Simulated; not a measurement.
# FePt3: a trigonal deformation path, part 2 of 3

Aim: for FePt3, look for other minima along a trigonal path.

DFT PBE, scalar-relativistic, plane waves, PAW. Earlier steps stand in the parts before.

### Step 4. Point ρ = 0.500

File input.yaml:

```yaml
crystal:
  lattice:
    - [4.107420659, -0.8214841318, -0.8214841318]
    - [-0.8214841318, 4.107420659, -0.8214841318]
    - [-0.8214841318, -0.8214841318, 4.107420659]
  atoms:
    - { symbol: Fe, position: [0.0, 0.0, 0.0], spin: 3.66 }
    - { symbol: Pt, position: [0.0, 0.5, 0.5], spin: 0.43 }
    - { symbol: Pt, position: [0.5, 0.0, 0.5], spin: 0.43 }
    - { symbol: Pt, position: [0.5, 0.5, 0.0], spin: 0.43 }
basis:
  ecutwfc: 420
kpoints:
  mp_grid: { grid: [14, 14, 14] }
hamiltonian:
  xc: pbe
scf:
  occupations: { method: gaussian, width: 0.15 }
output:
  forces: true
  stress: true
  eigenvalues: true
  populations: true
  write_density: true
  write_potential: true
  elf: true
  volumetric_format: npy
magnetization:
  spin_polarized: true
```

Launch:

```sh
$ dft run input.yaml --threads 1 --pin off --max-ram 2560MiB --backend cpu --events-out ev --progress --plain --runs-dir out
```

What it wrote:

```text
Warning: RAYON_NUM_THREADS=1 ignored (pool sized by the plan → 1); use --threads N
Engine: dft, aarch64-unknown-linux-gnu
Pseudopotentials: kind: paw
Pseudopotential: Fe, paw, valence charge 16, recommended cutoff 420 eV (normal), Fe.paw
Pseudopotential: Pt, paw, valence charge 18, recommended cutoff 420 eV (normal), Pt.paw
Functional definition: PBE
  parameter kappa = 0.804
  parameter beta = 0.06672455060314922
  exchange = pbe_x(kappa = kappa, mu = beta*pi^2/3)
  correlation = pbe_c(beta = beta)
Crystal: 4 atoms, lattice volume = 59.872 Å³
Basis set: ecut = 420 eV, 1157 PW (Γ), exchange–correlation on 60×60×60 points (8 copies of the dense FFT grid, shifted against one another)
Bands: 45, of which v1, the nominal top of the filled ones, is band 35 counted from 1 (34 counted from 0)
Symmetry: 48 space group operations
Space group: Im-3m (ITA 229), of the structure as read, at distance tolerance 3.9e-5 Å
Magnetic group: BNS 229.140 (UNI 1642), of the structure as read, at distance tolerance 3.9e-5 Å
k-points: 104 of 2744
Non-local potential: Fe, projectors of the file, l = 0: 3, l = 1: 2, l = 2: 3, l = 3: 1
Non-local potential: Pt, projectors of the file, l = 0: 3, l = 1: 2, l = 2: 2, l = 3: 1
PAW form: soft (Blöchl's): semilocal exchange-correlation on the pseudo side does not see the compensation charge
PAW one-centre angular grid: Fe, 590 points (default); XC on 64 Gauss nodes
PAW one-centre angular grid: Pt, 590 points (default); XC on 64 Gauss nodes
Initial density: superposition of atomic densities (chi_scale 0.1, normalization cell)
Starting moments: Σ|m| = 4.95 μB on 4 of 4 sites
Initial wavefunctions: pseudopotential atomic-orbital guess
Functional: x = pbe(κ = 0.804, μ = 0.2195149727645171), c = pbe(β = 0.06672455060314922)
SCF iter   1: F=—  HF=-42047.105836 eV  |F-HF|=—  |Δ(HF+E_count)|=         —  Δρ=4.87e-2 (↑4.87e-2 ↓3.86e-2)  dr2=2.97e0  dr2_m=3.43e-1  M=3.569 μB ∫|m|=3.575 μB  β_m=0.30  ethr=3.10e-3  ⟨swp⟩=5.8  Hψ=31293  notcnv=0  defer=37
Mixer restart at iter 1: flushing history
preconditioner: auto → Kerker (q_TF=auto, 2.800 Å⁻¹)  [metal: Δε(μ)=0.003 eV  Ē_g=9.187 eV  σ=0.150 eV  W_gap=0.01  n_scr=18 (ndim 8)  ℏωp=29.6 eV  f_vac=0.000  D(μ)=3.98/eV (n_scr^D=42)]
spin=Collinear: Kerker preconditioning applied to the charge; magnetization (m = ρ↑ − ρ↓) channel mixes plain (no charge-response kernel on spin).
SCF iter   2: F=—  HF=-42046.823173 eV  |F-HF|=—  |Δ(HF+E_count)|=   2.83e-1  Δρ=3.39e-2 (↑3.39e-2 ↓3.16e-2)  dr2=1.63e0  dr2_m=2.22e-1  M=3.503 μB ∫|m|=3.513 μB  β_m=0.65  ethr=3.10e-3  ⟨swp⟩=2.0  Hψ=12404  notcnv=0  defer=534
SCF iter   3: F=—  HF=-42046.946495 eV  |F-HF|=—  |Δ(HF+E_count)|=   1.23e-1  Δρ=1.27e-2 (↑1.27e-2 ↓6.58e-3)  dr2=7.56e-2  dr2_m=1.58e-2  M=3.338 μB ∫|m|=3.367 μB  β_m=0.66  ethr=2.33e-3  ⟨swp⟩=2.8  Hψ=15495  notcnv=0  defer=557
SCF iter   4: F=—  HF=-42046.924030 eV  |F-HF|=—  |Δ(HF+E_count)|=   2.25e-2  Δρ=5.46e-3 (↑3.56e-3 ↓5.46e-3)  dr2=5.79e-2  dr2_m=1.00e-3  M=3.329 μB ∫|m|=3.360 μB  β_m=0.65  ethr=1.08e-4  ⟨swp⟩=2.1  Hψ=19218  notcnv=0  defer=534
SCF iter   5: F=—  HF=-42046.914860 eV  |F-HF|=—  |Δ(HF+E_count)|=   9.17e-3  Δρ=3.57e-3 (↑9.86e-4 ↓3.57e-3)  dr2=7.01e-3  dr2_m=1.27e-3  M=3.352 μB ∫|m|=3.385 μB  β_m=0.83  ethr=8.28e-5  ⟨swp⟩=2.3  Hψ=14289  notcnv=0  defer=534
SCF iter   6: F=—  HF=-42046.919379 eV  |F-HF|=—  |Δ(HF+E_count)|=   4.52e-3  Δρ=1.87e-3 (↑5.69e-4 ↓1.87e-3)  dr2=2.95e-3  dr2_m=2.95e-4  M=3.362 μB ∫|m|=3.396 μB  β_m=0.91  ethr=1.00e-5  ⟨swp⟩=1.8  Hψ=11380  notcnv=0  defer=534
SCF iter   7: F=—  HF=-42046.920048 eV  |F-HF|=—  |Δ(HF+E_count)|=   6.68e-4  Δρ=3.11e-4 (↑8.77e-5 ↓3.11e-4)  dr2=5.06e-5  dr2_m=1.18e-5  M=3.361 μB ∫|m|=3.395 μB  β_m=0.96  ethr=4.21e-6  ⟨swp⟩=2.1  Hψ=14293  notcnv=0  defer=534
SCF iter   8: F=—  HF=-42046.920066 eV  |F-HF|=—  |Δ(HF+E_count)|=   1.82e-5  Δρ=6.32e-5 (↑4.82e-5 ↓6.32e-5)  dr2=3.37e-6  dr2_m=1.85e-7  M=3.360 μB ∫|m|=3.394 μB  β_m=0.98  ethr=7.23e-8  ⟨swp⟩=1.9  Hψ=11663  notcnv=0  defer=534
SCF iter   9: F=—  HF=-42046.920066 eV  |F-HF|=—  |Δ(HF+E_count)|=   2.87e-7  Δρ=2.29e-5 (↑6.72e-6 ↓2.29e-5)  dr2=6.56e-7  dr2_m=4.12e-8  M=3.360 μB ∫|m|=3.394 μB  β_m=0.99  ethr=4.82e-9  ⟨swp⟩=2.1  Hψ=15034  notcnv=0  defer=534
SCF iter  10: F=—  HF=-42046.920066 eV  |F-HF|=—  |Δ(HF+E_count)|=   1.24e-8  Δρ=9.97e-6 (↑4.83e-6 ↓9.97e-6)  dr2=1.42e-7  dr2_m=4.03e-9  M=3.360 μB ∫|m|=3.394 μB  β_m=0.99  ethr=9.38e-10  ⟨swp⟩=1.0  Hψ=9364  notcnv=0  defer=534
SCF iter  11: F=—  HF=-42046.920066 eV  |F-HF|=—  |Δ(HF+E_count)|=   1.13e-8  Δρ=4.57e-7 (↑3.63e-7 ↓4.57e-7)  dr2=1.02e-10  dr2_m=6.29e-11  M=3.360 μB ∫|m|=3.394 μB  β_m=0.99  ethr=2.03e-10  ⟨swp⟩=1.8  Hψ=10183  notcnv=0  defer=534
SCF iter  12: F=-42046.920066 eV  HF=-42046.920066 eV  |F-HF|=3.64e-10  |Δ(HF+E_count)|=  1.46e-10  Δρ=5.54e-7 (↑1.91e-7 ↓5.54e-7)  dr2=4.12e-10  dr2_m=2.59e-11  M=3.360 μB ∫|m|=3.394 μB  ethr=1.00e-12  ⟨swp⟩=9.3  Hψ=49076  notcnv=0
SCF 1 converged in 12 iterations: F = -42046.920066 eV  dr2 = 4.12e-10
SCF converged after 12 iterations
Magnetization: 3.3603 μB (36.6801 up, 33.3199 down)
Absolute magnetization: 3.3940 μB (∫|ρ↑−ρ↓|, with the PAW one-centre terms)
Spin contamination: 0.1666 ħ² per cell (⟨S²⟩ above its minimum at these occupations)
Per-site moments (μB) at R_I (Å): [(2.7495013150560452, 1.0165866131025), (0.16071459379400366, 1.0165866131025), (0.16071459379400335, 1.0165866131025), (0.16071459379400363, 1.0165866131025)]
Free energy (F): -42046.920066 eV
Harris-Foulkes:  -42046.920066 eV  (|F-HF|=3.64e-10)
Internal energy: -42046.880228 eV  (E = F + TS)
E sigma→0 (E₀):  -42046.900147 eV
Entropy (-TS):   -0.039838 eV (-9.959 meV/atom)
Fermi energy:    21.088669 eV
--- Per-component energies (eV) ---
  E_band       = -693.364077
  E_kinetic    = 2279.066304
  E_local      = -7128.117251  (includes V_loc(G=0)·N_el)
  E_nonlocal   = 825.328076
  E_hartree    = 2785.761333
  E_xc         = -907.222290
  E_vxc        = -1065.557556  (∫ρ·V_xc dr)
  E_paw        = -29734.602187  (= ΣΔE_a)
  E_vpaw       = -1175.608002  (= ΣTr[D̂ρ^β])
  E_aug_tail   = 0.001466  (compensation charges beyond the density's cutoff)
  E_ewald      = -10167.095678
  E_smearing   = -0.039838  (= −TS)
  E_closure    = 0.000000  (closes the sum)
  Σ components = -42046.920066   (vs F -42046.920066, Δ=0.00e0)
--- Forces (eV/Å), atoms counted from 1 ---
  atom   1  Fe    -0.00000000     0.00000000     0.00000000
  atom   2  Pt     0.00000000     0.00000000    -0.00000000
  atom   3  Pt    -0.00000000    -0.00000000    -0.00000000
  atom   4  Pt    -0.00000000     0.00000000    -0.00000000
  max |Σ_I F_I| component: 1.99e-29 eV/Å
--- Stress (GPa, compression-positive) ---
       35.985811      -0.000000      -0.000000
       -0.000000      35.985811       0.000000
       -0.000000       0.000000      35.985811
  P = ⅓ Tr σ = 35.9858 GPa (359.858 kbar)
--- Band table (eV; the first three rows and the last of 208) ---
  k-point 0 ↑: bands = ["-77.3939", "-77.3073", "-77.3073", "-67.9121", "-33.9930", "-33.9930", "-33.9930", "-32.0517", "-32.0517", "-32.0517", "-31.5957", "-31.5957", "-31.5957", "-31.2109", "-31.2109", "-31.2109", "11.4920", "14.0702", "14.0702", "14.0702", "14.3294", "14.3294", "15.7185", "16.4997", "16.4997", "18.7146", "18.7146", "18.7146", "19.3642", "19.3642", "19.3642", "21.1649", "21.1649", "21.1649", "22.1800", "22.1800", "23.9379", "25.0974", "25.0974", "25.0974", "26.0587", "26.0587", "26.0587", "32.2532", "32.2532"]
  k-point 1 ↑: bands = ["-77.3929", "-77.3083", "-77.3073", "-67.9121", "-33.9930", "-33.9920", "-33.9920", "-32.0517", "-32.0418", "-32.0415", "-31.5976", "-31.5967", "-31.5954", "-31.2219", "-31.2215", "-31.2112", "11.5753", "14.1092", "14.1207", "14.1329", "14.3570", "14.3938", "15.7476", "16.5016", "16.5349", "18.6784", "18.6851", "18.6943", "19.2861", "19.3162", "19.3253", "21.0759", "21.1189", "21.1267", "21.8950", "22.0444", "23.5265", "24.9881", "25.1706", "25.4289", "25.7906", "26.0767", "26.4283", "32.4243", "32.5656"]
  k-point 2 ↑: bands = ["-77.3901", "-77.3111", "-77.3074", "-67.9121", "-33.9930", "-33.9892", "-33.9891", "-32.0520", "-32.0128", "-32.0113", "-31.6026", "-31.5993", "-31.5945", "-31.2543", "-31.2528", "-31.2122", "11.8200", "14.2241", "14.2707", "14.3157", "14.4380", "14.5859", "15.8188", "16.5252", "16.6375", "18.5627", "18.5778", "18.5966", "19.0741", "19.2231", "19.2475", "20.8182", "20.9925", "21.0248", "21.2690", "21.6912", "22.7185", "24.1584", "25.3663", "25.7167", "26.1221", "26.1347", "27.1408", "32.9565", "33.0600"]
  k-point 103 ↓: bands = ["-77.2666", "-77.2666", "-77.1819", "-64.7497", "-31.9682", "-31.9682", "-31.9682", "-31.5414", "-31.5414", "-31.5414", "-31.1134", "-31.1134", "-31.1134", "-30.7864", "-30.7864", "-30.7864", "14.2652", "14.2652", "14.7109", "15.1162", "15.6053", "15.6053", "15.6053", "16.9808", "16.9808", "18.9610", "18.9610", "18.9610", "19.8787", "19.8787", "19.8787", "20.3190", "20.3190", "20.3190", "22.6063", "22.6063", "22.6063", "23.6168", "23.6168", "26.2906", "26.2906", "27.7729", "30.9367", "32.3640", "32.3640"]
--- Löwdin populations: 4 sites ---
  site symbol       q [e]    m [muB]
     0     Fe     15.4938     2.8163
     1     Pt     17.9919     0.1799
     2     Pt     17.9919     0.1799
     3     Pt     17.9919     0.1799
  spilling = 0.007578 (of n_electrons = 70.000000)
```

It took 44 s on 1 thread of Arm Neoverse V1, shared host; peak memory 0.64 GiB.

Site by site:

```
atom  moment in the atom's sphere (μB)  Löwdin electrons
 Fe1                              2.75             15.49
 Pt2                              0.16             17.99
 Pt3                              0.16             17.99
 Pt4                              0.16             17.99
```

The Löwdin counts miss 0.53 of the 70 electrons, which the atomic orbitals do not span, so they are no charges.

The maps below are laid out on this run's own conventional cell (a, b, c = 4.929, 4.929, 4.929 Å).

Density in a lattice plane of the grid's cell (edges 4.93 and 4.93 Å, at 0.000 of the third edge), which holds Fe and Pt.

Ten even steps from ' ' (0.20 e/Å³) to '@' (35.75 e/Å³):
```
**++::            ....::::::....            ::++
::..                ..........                ..
                                                
                                                
                                                
                                                
                                                
......              ..........              ....
::::....          ....::::::....          ....::
----::..          ..::------::..          ..::--
::::....          ....::::::....          ....::
......              ..........              ....
                                                
                                                
                                                
                                                
                                                
::..                ..........                ..
**++::            ....::::::....            ::++
@@##--..          ..::------::..          ..--##
```
Columns run along the first of these edges and rows up along the second, over one cell in 24 and 20 even steps from the bottom left corner. Atoms in the plane (fractional): Fe at (0.00, 0.00), Pt at (1.00, 0.50), Pt at (0.50, 0.00), Pt at (0.50, 0.50).

ELF in the same plane.

Ten even steps from '0' (0.14) to '9' (0.89):
```
875311223567776532211357
553100123456665432100135
220000112234443221100002
110000011112221111000001
222110011112221111001122
222211111122222111111222
443321112234443211112334
665421112456665421112456
776532223567776532223567
776532223567776532223567
776532223567776532223567
665421112456665421112456
443321111234443221112334
222211111122222111111222
222110011112221111001122
110000011112221111000001
220000112234443221100002
553100123456665432100135
875311223567776532211357
997411223567776532211479
```
Columns run along the first of these edges and rows up along the second, over one cell in 24 and 20 even steps from the bottom left corner. Atoms in the plane (fractional): Fe at (0.00, 0.00), Pt at (1.00, 0.50), Pt at (0.50, 0.00), Pt at (0.50, 0.50).

Both are smooth fields of the valence electrons: close to the nuclei they are not physical.

Spin density (up less down) in a lattice plane of the grid's cell (edges 4.93 and 4.93 Å, at 0.000 of the third edge), which holds Fe and Pt.

Values in e/Å³, 12 rows by 12 columns:
```
1.89 1.03 0.11 0.01 0.02 0.09 0.01 0.09 0.02 0.01 0.11 1.01
0.07 0.11 0.04 0.00 0.00 0.02 0.01 0.02 0.00 0.00 0.04 0.11
0.00 0.01 0.00 0.00 0.00 0.00 0.00 0.00 0.00 0.00 0.00 0.01
0.01 0.02 0.00 0.00 0.00 0.01 0.01 0.01 0.00 0.00 0.00 0.02
0.07 0.09 0.02 0.00 0.01 0.02 0.01 0.02 0.01 0.00 0.02 0.09
0.07 0.01 0.01 0.00 0.01 0.01 0.07 0.01 0.01 0.00 0.01 0.01
0.07 0.09 0.02 0.00 0.01 0.02 0.01 0.02 0.01 0.00 0.02 0.09
0.01 0.02 0.00 0.00 0.00 0.01 0.01 0.01 0.00 0.00 0.00 0.02
0.00 0.01 0.00 0.00 0.00 0.00 0.00 0.00 0.00 0.00 0.00 0.01
0.07 0.11 0.04 0.00 0.00 0.02 0.01 0.02 0.00 0.00 0.04 0.11
1.89 1.01 0.11 0.01 0.02 0.09 0.01 0.09 0.02 0.01 0.11 1.03
7.10 1.89 0.07 0.00 0.01 0.07 0.07 0.07 0.01 0.00 0.07 1.89
```
Columns run along the first of these edges and rows up along the second, over one cell in 12 and 12 even steps from the bottom left corner. Atoms in the plane (fractional): Fe at (0.00, 0.00), Pt at (1.00, 0.50), Pt at (0.50, 0.00), Pt at (0.50, 0.50).

### Step 5. At ρ = 2.000

input.yaml, as its differences from that of step 4:

```diff
@@ -2,5 +2,5 @@
   lattice:
-    - [4.107420659, -0.8214841318, -0.8214841318]
-    - [-0.8214841318, 4.107420659, -0.8214841318]
-    - [-0.8214841318, -0.8214841318, 4.107420659]
+    - [4.1400205993, 1.0350051498, 1.0350051498]
+    - [1.0350051498, 4.1400205993, 1.0350051498]
+    - [1.0350051498, 1.0350051498, 4.1400205993]
   atoms:
@@ -23,6 +23,2 @@
   populations: true
-  write_density: true
-  write_potential: true
-  elf: true
-  volumetric_format: npy
 magnetization:
```

Launch:

```sh
$ dft run input.yaml --threads 1 --pin off --max-ram 2560MiB --backend cpu --events-out ev --progress --plain --runs-dir out
```

What it wrote, cut to the lines that bear on the results:

```text
Warning: RAYON_NUM_THREADS=1 ignored (pool sized by the plan → 1); use --threads N
[...]
[... 4 set-up lines as earlier in the session ...]
[...]
Crystal: 4 atoms, lattice volume = 59.872 Å³
[...]
--- Stress (GPa, compression-positive) ---
      166.535052     -82.239616     -82.239616
      -82.239616     166.535052     -82.239616
      -82.239616     -82.239616     166.535052
  P = ⅓ Tr σ = 166.5351 GPa (1665.351 kbar)
--- Band table (eV; the first three rows and the last of 576) ---
[...]
--- Löwdin populations: 4 sites ---
  site symbol       q [e]    m [muB]
     0     Fe     15.8283     1.9413
     1     Pt     17.8746    -0.0492
     2     Pt     17.8746    -0.0492
     3     Pt     17.8746    -0.0492
  spilling = 0.007827 (of n_electrons = 70.000000)
```

Wall time 2.2 min (1 thread of Arm Neoverse V1, shared host); peak memory 1.1 GiB.

(Part 2 of 3 ends here.)
